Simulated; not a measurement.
**Pt: biaxial against axial strain**

The task, for Pt: map the energy over biaxial and axial strain.

This is Pt in the hcp structure; at room conditions it is fcc.

Program: an electronic-structure code. Level of theory: DFT PBEsol, scalar-relativistic, plane waves, PAW. These are calculated values, not measurements.

## Step 1: The system as given

It takes space group P6_3/mmc (No. 194, hexagonal). The conventional cell has a = 2.761 Å, b = 2.761 Å, c = 4.792 Å, α = 90.00°, β = 90.00°, γ = 120.00°. Pt (site symmetry -6m2) has 12 Pt at 2.76 to 2.88 Å in its first shell of neighbours.

Structure file:

```
CELL_PARAMETERS angstrom
2.76067 0.00000 0.00000
-1.38033 2.39081 0.00000
0.00000 0.00000 4.79213
ATOMIC_POSITIONS crystal
Pt 0.66667 0.33333 0.75000
Pt 0.33333 0.66667 0.25000
```

It goes back to an entry of the Materials Project, which need not be the stable form.

No relaxation comes first: the listed cell is the starting point.

## Step 2: Zero of energy

Reference values: F = -24767.4857 eV; pressure -10.81 GPa; largest force 0.000 eV/Å; gap on the mesh none (metal). It was computed beforehand with the settings of the runs below.

## Step 3: The scan: biaxial against axial strain

The cell is strained by p along both x and y and by q along z, with fractional coordinates fixed.

## Step 4: At p = -0.050, q = -0.050

Input file input.yaml:

```yaml
crystal:
  lattice:
    - [2.622632335, 0.0, 0.0]
    - [-1.3113161675, 2.2712662269, 0.0]
    - [0.0, 0.0, 4.5525273]
  atoms:
    - { symbol: Pt, position: [0.6666666667, 0.3333333333, 0.75] }
    - { symbol: Pt, position: [0.3333333333, 0.6666666667, 0.25] }
basis:
  ecutwfc: 420
kpoints:
  mp_grid: { grid: [18, 18, 10] }
hamiltonian:
  xc: pbesol
scf:
  occupations: { method: gaussian, width: 0.15 }
output:
  forces: true
  stress: true
  eigenvalues: true
```

Started as:

```console
$ dft run input.yaml --threads 1 --pin off --max-ram 2560MiB --backend cpu --events-out ev --progress --plain --runs-dir out
```

Output (excerpt; [...] marks lines left out):

```text
Warning: RAYON_NUM_THREADS=1 ignored (pool sized by the plan → 1); use --threads N
[...]
Pseudopotentials: kind: paw
Pseudopotential: Pt, paw, valence charge 18, recommended cutoff 420 eV (normal), Pt.paw
Functional definition: PBEsol
[...]
Crystal: 2 atoms, lattice volume = 27.118 Å³
Basis set: ecut = 420 eV, 549 PW (Γ), exchange–correlation on 36×36×64 points (8 copies of the dense FFT grid, shifted against one another)
Bands: 22, of which v1, the nominal top of the filled ones, is band 18 counted from 1 (17 counted from 0)
Symmetry: 24 space group operations
Space group: P63/mmc (ITA 194), of the structure as read, at distance tolerance 3.0e-5 Å
k-points: 222 of 3240
[...]
SCF iter   6: F=-24767.162035 eV  HF=-24767.162035 eV  |F-HF|=1.95e-9  |Δ(HF+E_count)|=   4.14e-8  Δρ=6.44e-6  dr2=7.37e-9  ethr=2.78e-10  ⟨swp⟩=4.4  Hψ=17580  notcnv=0
[...]
SCF converged after 6 iterations
Free energy (F): -24767.162035 eV
[...]
E sigma→0 (E₀):  -24767.145611 eV
Entropy (-TS):   -0.032847 eV (-16.424 meV/atom)
Fermi energy:    26.681837 eV
[...]
--- Forces (eV/Å), atoms counted from 1 ---
  atom   1  Pt     0.00000000     0.00000000     0.00000000
  atom   2  Pt     0.00000000    -0.00000000     0.00000000
[...]
--- Stress (GPa, compression-positive) ---
       44.464130      -0.000000      -0.000000
        0.000000      44.464130      -0.000000
       -0.000000      -0.000000      36.979054
  P = ⅓ Tr σ = 41.9691 GPa (419.691 kbar)
--- Band table (eV; the first three rows and the last of 222) ---
[... band rows left out ...]
[...]
```

Wall time 10 s (1 thread of Intel Xeon at 2.50GHz (Skylake/Cascade Lake), shared host); peak memory 0.4 GiB.

## Step 5: p = -0.050, q = 0.000

input.yaml, as its differences from that of step 4:

```diff
@@ -4,3 +4,3 @@
     - [-1.3113161675, 2.2712662269, 0.0]
-    - [0.0, 0.0, 4.5525273]
+    - [0.0, 0.0, 4.792134]
   atoms:
```

Started as:

```console
$ dft run input.yaml --threads 1 --pin off --max-ram 2560MiB --backend cpu --events-out ev --progress --plain --runs-dir out
```

Output (excerpt; [...] marks lines left out):

```text
Warning: RAYON_NUM_THREADS=1 ignored (pool sized by the plan → 1); use --threads N
[...]
[... 3 set-up lines as earlier in the session ...]
[...]
Crystal: 2 atoms, lattice volume = 28.545 Å³
Basis set: ecut = 420 eV, 563 PW (Γ), exchange–correlation on 36×36×72 points (8 copies of the dense FFT grid, shifted against one another)
[...]
Entropy (-TS):   -0.028797 eV (-14.399 meV/atom)
Fermi energy:    24.917641 eV
[...]
--- Forces (eV/Å), atoms counted from 1 ---
  atom   1  Pt     0.00000000     0.00000000     0.00000000
  atom   2  Pt    -0.00000000    -0.00000000     0.00000000
[...]
--- Stress (GPa, compression-positive) ---
       30.275948      -0.000000       0.000000
        0.000000      30.275948       0.000000
        0.000000       0.000000       7.556312
  P = ⅓ Tr σ = 22.7027 GPa (227.027 kbar)
--- Band table (eV; the first three rows and the last of 222) ---
[... band rows left out ...]
[...]
```

Run time: 12 s. Hardware: 1 thread of Intel Xeon at 2.50GHz (Skylake/Cascade Lake), shared host; peak memory 0.4 GiB.

## Step 6: p = -0.050, q = 0.050

input.yaml, as its differences from that of step 5:

```diff
@@ -4,3 +4,3 @@
     - [-1.3113161675, 2.2712662269, 0.0]
-    - [0.0, 0.0, 4.792134]
+    - [0.0, 0.0, 5.0317407]
   atoms:
```

Started as:

```console
$ dft run input.yaml --threads 1 --pin off --max-ram 2560MiB --backend cpu --events-out ev --progress --plain --runs-dir out
```

Output (excerpt; [...] marks lines left out):

```text
[...]
SCF converged after 6 iterations
Free energy (F): -24767.329529 eV
[...]
E sigma→0 (E₀):  -24767.315737 eV
Entropy (-TS):   -0.027583 eV (-13.792 meV/atom)
Fermi energy:    23.320436 eV
[...]
--- Forces (eV/Å), atoms counted from 1 ---
  atom   1  Pt     0.00000000    -0.00000000     0.00000000
  atom   2  Pt    -0.00000000     0.00000000     0.00000000
[...]
--- Stress (GPa, compression-positive) ---
       20.832998       0.000000      -0.000000
        0.000000      20.832998      -0.000000
       -0.000000      -0.000000     -10.781211
  P = ⅓ Tr σ = 10.2949 GPa (102.949 kbar)
--- Band table (eV; the first three rows and the last of 222) ---
  k-point 0: bands = ["-75.1963", "-75.1824", "-29.3170", "-29.1778", "-29.1778", "-29.1535", "-29.1535", "-29.0358", "13.0075", "15.2570", "18.3402", "19.5232", "19.5232", "19.7750", "19.7750", "21.6931", "22.0996", "22.0996", "23.2484", "23.2484", "27.0591", "37.2376"]
[...]
```

It took 11 s on 1 thread of Intel Xeon at 2.50GHz (Skylake/Cascade Lake), shared host; peak memory 0.4 GiB.

## Step 7: p = 0.000, q = -0.050

input.yaml, as its differences from that of step 6:

```diff
@@ -2,5 +2,5 @@
   lattice:
-    - [2.622632335, 0.0, 0.0]
-    - [-1.3113161675, 2.2712662269, 0.0]
-    - [0.0, 0.0, 5.0317407]
+    - [2.7606656158, 0.0, 0.0]
+    - [-1.3803328079, 2.3908065546, 0.0]
+    - [0.0, 0.0, 4.5525273]
   atoms:
```

Started as:

```console
$ dft run input.yaml --threads 1 --pin off --max-ram 2560MiB --backend cpu --events-out ev --progress --plain --runs-dir out
```

Output (excerpt; [...] marks lines left out):

```text
[...]
SCF converged after 6 iterations
Free energy (F): -24767.508679 eV
[...]
E sigma→0 (E₀):  -24767.484814 eV
Entropy (-TS):   -0.047729 eV (-23.864 meV/atom)
Fermi energy:    23.340412 eV
[...]
--- Forces (eV/Å), atoms counted from 1 ---
  atom   1  Pt    -0.00000000    -0.00000000     0.00000000
  atom   2  Pt    -0.00000000     0.00000000     0.00000000
[...]
--- Stress (GPa, compression-positive) ---
       -0.711880       0.000000       0.000000
        0.000000      -0.711880       0.000000
        0.000000       0.000000       7.210142
  P = ⅓ Tr σ = 1.9288 GPa (19.288 kbar)
--- Band table (eV; the first three rows and the last of 222) ---
  k-point 0: bands = ["-75.2019", "-75.1696", "-29.5873", "-29.2333", "-29.2333", "-29.1672", "-29.1672", "-29.1182", "12.9985", "15.8907", "19.4257", "19.6323", "19.6323", "20.1262", "20.1262", "20.9861", "20.9861", "22.6953", "23.0531", "23.0531", "28.9857", "38.0073"]
[...]
```

Wall time 14 s (1 thread of Intel Xeon at 2.50GHz (Skylake/Cascade Lake), shared host); peak memory 0.41 GiB.

## Step 8: At p = 0.000, q = 0.050

input.yaml, as its differences from that of step 7:

```diff
@@ -4,3 +4,3 @@
     - [-1.3803328079, 2.3908065546, 0.0]
-    - [0.0, 0.0, 4.5525273]
+    - [0.0, 0.0, 5.0317407]
   atoms:
```

Started as:

```console
$ dft run input.yaml --threads 1 --pin off --max-ram 2560MiB --backend cpu --events-out ev --progress --plain --runs-dir out
```

Output (excerpt; [...] marks lines left out):

```text
[...]
SCF converged after 6 iterations
Free energy (F): -24767.318018 eV
[...]
E sigma→0 (E₀):  -24767.298800 eV
Entropy (-TS):   -0.038436 eV (-19.218 meV/atom)
Fermi energy:    20.329674 eV
[...]
--- Forces (eV/Å), atoms counted from 1 ---
  atom   1  Pt     0.00000000    -0.00000000     0.00000000
  atom   2  Pt     0.00000000     0.00000000     0.00000000
[...]
--- Stress (GPa, compression-positive) ---
      -16.818620       0.000000       0.000000
       -0.000000     -16.818620       0.000000
        0.000000       0.000000     -22.157457
  P = ⅓ Tr σ = -18.5982 GPa (-185.982 kbar)
--- Band table (eV; the first three rows and the last of 222) ---
  k-point 0: bands = ["-77.8578", "-77.8468", "-31.9818", "-31.9183", "-31.9183", "-31.8945", "-31.8945", "-31.7549", "11.0902", "13.4979", "16.3900", "17.1346", "17.1346", "17.4041", "17.4041", "18.9876", "18.9876", "19.4751", "20.1868", "20.1868", "24.1074", "35.0871"]
[...]
```

Wall time 12 s (1 thread of Intel Xeon at 2.50GHz (Skylake/Cascade Lake), shared host); peak memory 0.41 GiB.

## Step 9: p = 0.050, q = -0.050

input.yaml, as its differences from that of step 8:

```diff
@@ -2,5 +2,5 @@
   lattice:
-    - [2.7606656158, 0.0, 0.0]
-    - [-1.3803328079, 2.3908065546, 0.0]
-    - [0.0, 0.0, 5.0317407]
+    - [2.8986988966, 0.0, 0.0]
+    - [-1.4493494483, 2.5103468823, 0.0]
+    - [0.0, 0.0, 4.5525273]
   atoms:
```

Started as:

```console
$ dft run input.yaml --threads 1 --pin off --max-ram 2560MiB --backend cpu --events-out ev --progress --plain --runs-dir out
```

Output (excerpt; [...] marks lines left out):

```text
[...]
SCF converged after 6 iterations
Free energy (F): -24767.265251 eV
[...]
E sigma→0 (E₀):  -24767.235756 eV
Entropy (-TS):   -0.058991 eV (-29.496 meV/atom)
Fermi energy:    20.465423 eV
[...]
--- Forces (eV/Å), atoms counted from 1 ---
  atom   1  Pt    -0.00000000    -0.00000000     0.00000000
  atom   2  Pt     0.00000000     0.00000000     0.00000000
[...]
--- Stress (GPa, compression-positive) ---
      -21.616723       0.000000      -0.000000
       -0.000000     -21.616723      -0.000000
       -0.000000      -0.000000     -14.595149
  P = ⅓ Tr σ = -19.2762 GPa (-192.762 kbar)
--- Band table (eV; the first three rows and the last of 222) ---
  k-point 0: bands = ["-77.7492", "-77.7242", "-32.1316", "-31.8059", "-31.8059", "-31.7607", "-31.7438", "-31.7438", "11.1552", "14.1038", "17.3177", "17.3177", "17.4559", "17.8146", "17.8146", "18.1293", "18.1293", "20.1899", "20.1899", "20.5801", "26.0352", "35.0178"]
[...]
```

Wall time 13 s (1 thread of Intel Xeon at 2.50GHz (Skylake/Cascade Lake), shared host); peak memory 0.41 GiB.

## Step 10: p = 0.050, q = 0.000

input.yaml, as its differences from that of step 9:

```diff
@@ -4,3 +4,3 @@
     - [-1.4493494483, 2.5103468823, 0.0]
-    - [0.0, 0.0, 4.5525273]
+    - [0.0, 0.0, 4.792134]
   atoms:
```

Started as:

```console
$ dft run input.yaml --threads 1 --pin off --max-ram 2560MiB --backend cpu --events-out ev --progress --plain --runs-dir out
```

Output (excerpt; [...] marks lines left out):

```text
[...]
SCF converged after 6 iterations
Free energy (F): -24767.053873 eV
[...]
E sigma→0 (E₀):  -24767.024107 eV
Entropy (-TS):   -0.059532 eV (-29.766 meV/atom)
Fermi energy:    19.039007 eV
[...]
--- Forces (eV/Å), atoms counted from 1 ---
  atom   1  Pt     0.00000000    -0.00000000     0.00000000
  atom   2  Pt    -0.00000000     0.00000000     0.00000000
[...]
--- Stress (GPa, compression-positive) ---
      -28.979512       0.000000       0.000000
        0.000000     -28.979512       0.000000
        0.000000       0.000000     -23.680036
  P = ⅓ Tr σ = -27.2130 GPa (-272.130 kbar)
--- Band table (eV; the first three rows and the last of 222) ---
  k-point 0: bands = ["-79.0017", "-78.9868", "-33.2533", "-33.0772", "-33.0772", "-33.0394", "-33.0394", "-32.9915", "10.2668", "13.0142", "15.9594", "16.1446", "16.1446", "16.5199", "16.5199", "17.2198", "17.2198", "18.8221", "18.8221", "18.9720", "23.6507", "33.8970"]
[...]
```

Run time: 12 s. Hardware: 1 thread of Intel Xeon at 2.50GHz (Skylake/Cascade Lake), shared host; peak memory 0.42 GiB.

## Step 11: Point p = 0.050, q = 0.050

input.yaml, as its differences from that of step 10:

```diff
@@ -4,3 +4,3 @@
     - [-1.4493494483, 2.5103468823, 0.0]
-    - [0.0, 0.0, 4.792134]
+    - [0.0, 0.0, 5.0317407]
   atoms:
```

Started as:

```console
$ dft run input.yaml --threads 1 --pin off --max-ram 2560MiB --backend cpu --events-out ev --progress --plain --runs-dir out
```

Output (excerpt; [...] marks lines left out):

```text
Warning: RAYON_NUM_THREADS=1 ignored (pool sized by the plan → 1); use --threads N
[...]
[... 3 set-up lines as earlier in the session ...]
[...]
Crystal: 2 atoms, lattice volume = 36.615 Å³
Basis set: ecut = 420 eV, 713 PW (Γ), exchange–correlation on 40×40×72 points (8 copies of the dense FFT grid, shifted against one another)
[...]
Entropy (-TS):   -0.054173 eV (-27.087 meV/atom)
Fermi energy:    17.755490 eV
[...]
--- Forces (eV/Å), atoms counted from 1 ---
  atom   1  Pt    -0.00000000    -0.00000000     0.00000000
  atom   2  Pt     0.00000000     0.00000000     0.00000000
[...]
--- Stress (GPa, compression-positive) ---
      -32.909832       0.000000       0.000000
        0.000000     -32.909832       0.000000
        0.000000       0.000000     -29.542705
  P = ⅓ Tr σ = -31.7875 GPa (-317.875 kbar)
--- Band table (eV; the first three rows and the last of 222) ---
[... band rows left out ...]
[...]
```

Run time: 13 s. Hardware: 1 thread of Intel Xeon at 2.50GHz (Skylake/Cascade Lake), shared host; peak memory 0.42 GiB.

## Step 12: At p = -0.050, q = -0.025

input.yaml, as its differences from that of step 11:

```diff
@@ -2,5 +2,5 @@
   lattice:
-    - [2.8986988966, 0.0, 0.0]
-    - [-1.4493494483, 2.5103468823, 0.0]
-    - [0.0, 0.0, 5.0317407]
+    - [2.622632335, 0.0, 0.0]
+    - [-1.3113161675, 2.2712662269, 0.0]
+    - [0.0, 0.0, 4.67233065]
   atoms:
```

Started as:

```console
$ dft run input.yaml --threads 1 --pin off --max-ram 2560MiB --backend cpu --events-out ev --progress --plain --runs-dir out
```

Output (excerpt; [...] marks lines left out):

```text
[...]
SCF converged after 6 iterations
Free energy (F): -24767.289111 eV
[...]
E sigma→0 (E₀):  -24767.273852 eV
Entropy (-TS):   -0.030517 eV (-15.259 meV/atom)
Fermi energy:    25.776752 eV
[...]
--- Forces (eV/Å), atoms counted from 1 ---
  atom   1  Pt    -0.00000000     0.00000000     0.00000000
  atom   2  Pt     0.00000000    -0.00000000     0.00000000
[...]
--- Stress (GPa, compression-positive) ---
       36.642823      -0.000000       0.000000
        0.000000      36.642823       0.000000
        0.000000       0.000000      20.641357
  P = ⅓ Tr σ = 31.3090 GPa (313.090 kbar)
--- Band table (eV; the first three rows and the last of 222) ---
  k-point 0: bands = ["-73.0400", "-73.0084", "-27.3591", "-27.0081", "-27.0081", "-26.9547", "-26.9547", "-26.8659", "14.5906", "17.2440", "20.7087", "21.5564", "21.5564", "21.9658", "21.9658", "23.7754", "23.7754", "24.2137", "25.5534", "25.5534", "30.9678", "40.6870"]
[...]
```

Wall time 11 s (1 thread of Intel Xeon at 2.50GHz (Skylake/Cascade Lake), shared host); peak memory 0.4 GiB.

## Step 13: p = -0.050, q = 0.025

input.yaml, as its differences from that of step 12:

```diff
@@ -4,3 +4,3 @@
     - [-1.3113161675, 2.2712662269, 0.0]
-    - [0.0, 0.0, 4.67233065]
+    - [0.0, 0.0, 4.91193735]
   atoms:
```

Started as:

```console
$ dft run input.yaml --threads 1 --pin off --max-ram 2560MiB --backend cpu --events-out ev --progress --plain --runs-dir out
```

Output (excerpt; [...] marks lines left out):

```text
[...]
SCF converged after 6 iterations
Free energy (F): -24767.360524 eV
[...]
E sigma→0 (E₀):  -24767.346857 eV
Entropy (-TS):   -0.027334 eV (-13.667 meV/atom)
Fermi energy:    24.099919 eV
[...]
--- Forces (eV/Å), atoms counted from 1 ---
  atom   1  Pt    -0.00000000     0.00000000     0.00000000
  atom   2  Pt     0.00000000    -0.00000000     0.00000000
[...]
--- Stress (GPa, compression-positive) ---
       25.072548      -0.000000      -0.000000
        0.000000      25.072548      -0.000000
        0.000000      -0.000000      -2.766579
  P = ⅓ Tr σ = 15.7928 GPa (157.928 kbar)
--- Band table (eV; the first three rows and the last of 222) ---
  k-point 0: bands = ["-74.5118", "-74.4935", "-28.6872", "-28.4893", "-28.4893", "-28.4577", "-28.4577", "-28.3472", "13.5124", "15.9017", "19.0777", "20.1738", "20.1738", "20.4704", "20.4704", "22.4729", "22.6464", "22.6464", "23.9784", "23.9784", "28.2895", "38.4498"]
[...]
```

Run time: 11 s. Hardware: 1 thread of Intel Xeon at 2.50GHz (Skylake/Cascade Lake), shared host; peak memory 0.4 GiB.

## Step 14: At p = -0.025, q = -0.050

input.yaml, as its differences from that of step 13:

```diff
@@ -2,5 +2,5 @@
   lattice:
-    - [2.622632335, 0.0, 0.0]
-    - [-1.3113161675, 2.2712662269, 0.0]
-    - [0.0, 0.0, 4.91193735]
+    - [2.6916489754, 0.0, 0.0]
+    - [-1.3458244877, 2.3310363908, 0.0]
+    - [0.0, 0.0, 4.5525273]
   atoms:
```

Started as:

```console
$ dft run input.yaml --threads 1 --pin off --max-ram 2560MiB --backend cpu --events-out ev --progress --plain --runs-dir out
```

Output (excerpt; [...] marks lines left out):

```text
Warning: RAYON_NUM_THREADS=1 ignored (pool sized by the plan → 1); use --threads N
[...]
[... 3 set-up lines as earlier in the session ...]
[...]
Crystal: 2 atoms, lattice volume = 28.564 Å³
Basis set: ecut = 420 eV, 549 PW (Γ), exchange–correlation on 36×36×64 points (8 copies of the dense FFT grid, shifted against one another)
[...]
Entropy (-TS):   -0.040280 eV (-20.140 meV/atom)
Fermi energy:    24.949308 eV
[...]
--- Forces (eV/Å), atoms counted from 1 ---
  atom   1  Pt     0.00000000     0.00000000     0.00000000
  atom   2  Pt     0.00000000     0.00000000     0.00000000
[...]
--- Stress (GPa, compression-positive) ---
       17.789396       0.000000       0.000000
        0.000000      17.789396       0.000000
        0.000000       0.000000      21.053888
  P = ⅓ Tr σ = 18.8776 GPa (188.776 kbar)
--- Band table (eV; the first three rows and the last of 222) ---
[... band rows left out ...]
[...]
```

It took 10 s on 1 thread of Intel Xeon at 2.50GHz (Skylake/Cascade Lake), shared host; peak memory 0.4 GiB.

## Step 15: At p = -0.025, q = 0.000

input.yaml, as its differences from that of step 14:

```diff
@@ -4,3 +4,3 @@
     - [-1.3458244877, 2.3310363908, 0.0]
-    - [0.0, 0.0, 4.5525273]
+    - [0.0, 0.0, 4.792134]
   atoms:
```

Started as:

```console
$ dft run input.yaml --threads 1 --pin off --max-ram 2560MiB --backend cpu --events-out ev --progress --plain --runs-dir out
```

Output (excerpt; [...] marks lines left out):

```text
[...]
SCF converged after 6 iterations
Free energy (F): -24767.515280 eV
[...]
E sigma→0 (E₀):  -24767.497748 eV
Entropy (-TS):   -0.035064 eV (-17.532 meV/atom)
Fermi energy:    23.279347 eV
[...]
--- Forces (eV/Å), atoms counted from 1 ---
  atom   1  Pt     0.00000000     0.00000000    -0.00000000
  atom   2  Pt     0.00000000    -0.00000000     0.00000000
[...]
--- Stress (GPa, compression-positive) ---
        5.922054      -0.000000      -0.000000
        0.000000       5.922054      -0.000000
       -0.000000      -0.000000      -2.432259
  P = ⅓ Tr σ = 3.1373 GPa (31.373 kbar)
--- Band table (eV; the first three rows and the last of 222) ---
  k-point 0: bands = ["-75.2480", "-75.2267", "-29.4833", "-29.2647", "-29.2647", "-29.2242", "-29.2242", "-29.1165", "12.9761", "15.5797", "18.8074", "19.5481", "19.5481", "19.9065", "19.9065", "21.5163", "21.5163", "22.0888", "23.0807", "23.0807", "27.9392", "38.3754"]
[...]
```

Run time: 11 s. Hardware: 1 thread of Intel Xeon at 2.50GHz (Skylake/Cascade Lake), shared host; peak memory 0.4 GiB.

## Step 16: At p = -0.025, q = 0.050

input.yaml, as its differences from that of step 15:

```diff
@@ -4,3 +4,3 @@
     - [-1.3458244877, 2.3310363908, 0.0]
-    - [0.0, 0.0, 4.792134]
+    - [0.0, 0.0, 5.0317407]
   atoms:
```

Started as:

```console
$ dft run input.yaml --threads 1 --pin off --max-ram 2560MiB --backend cpu --events-out ev --progress --plain --runs-dir out
```

Output (excerpt; [...] marks lines left out):

```text
Warning: RAYON_NUM_THREADS=1 ignored (pool sized by the plan → 1); use --threads N
[...]
[... 3 set-up lines as earlier in the session ...]
[...]
Crystal: 2 atoms, lattice volume = 31.571 Å³
Basis set: ecut = 420 eV, 647 PW (Γ), exchange–correlation on 36×36×72 points (8 copies of the dense FFT grid, shifted against one another)
[...]
Entropy (-TS):   -0.031870 eV (-15.935 meV/atom)
Fermi energy:    21.768312 eV
[...]
--- Forces (eV/Å), atoms counted from 1 ---
  atom   1  Pt     0.00000000    -0.00000000     0.00000000
  atom   2  Pt     0.00000000     0.00000000     0.00000000
[...]
--- Stress (GPa, compression-positive) ---
       -1.615665       0.000000       0.000000
        0.000000      -1.615665       0.000000
        0.000000       0.000000     -17.012097
  P = ⅓ Tr σ = -6.7478 GPa (-67.478 kbar)
--- Band table (eV; the first three rows and the last of 222) ---
[... band rows left out ...]
[...]
```

Wall time 12 s (1 thread of Intel Xeon at 2.50GHz (Skylake/Cascade Lake), shared host); peak memory 0.41 GiB.

[end of part 1 of 2]
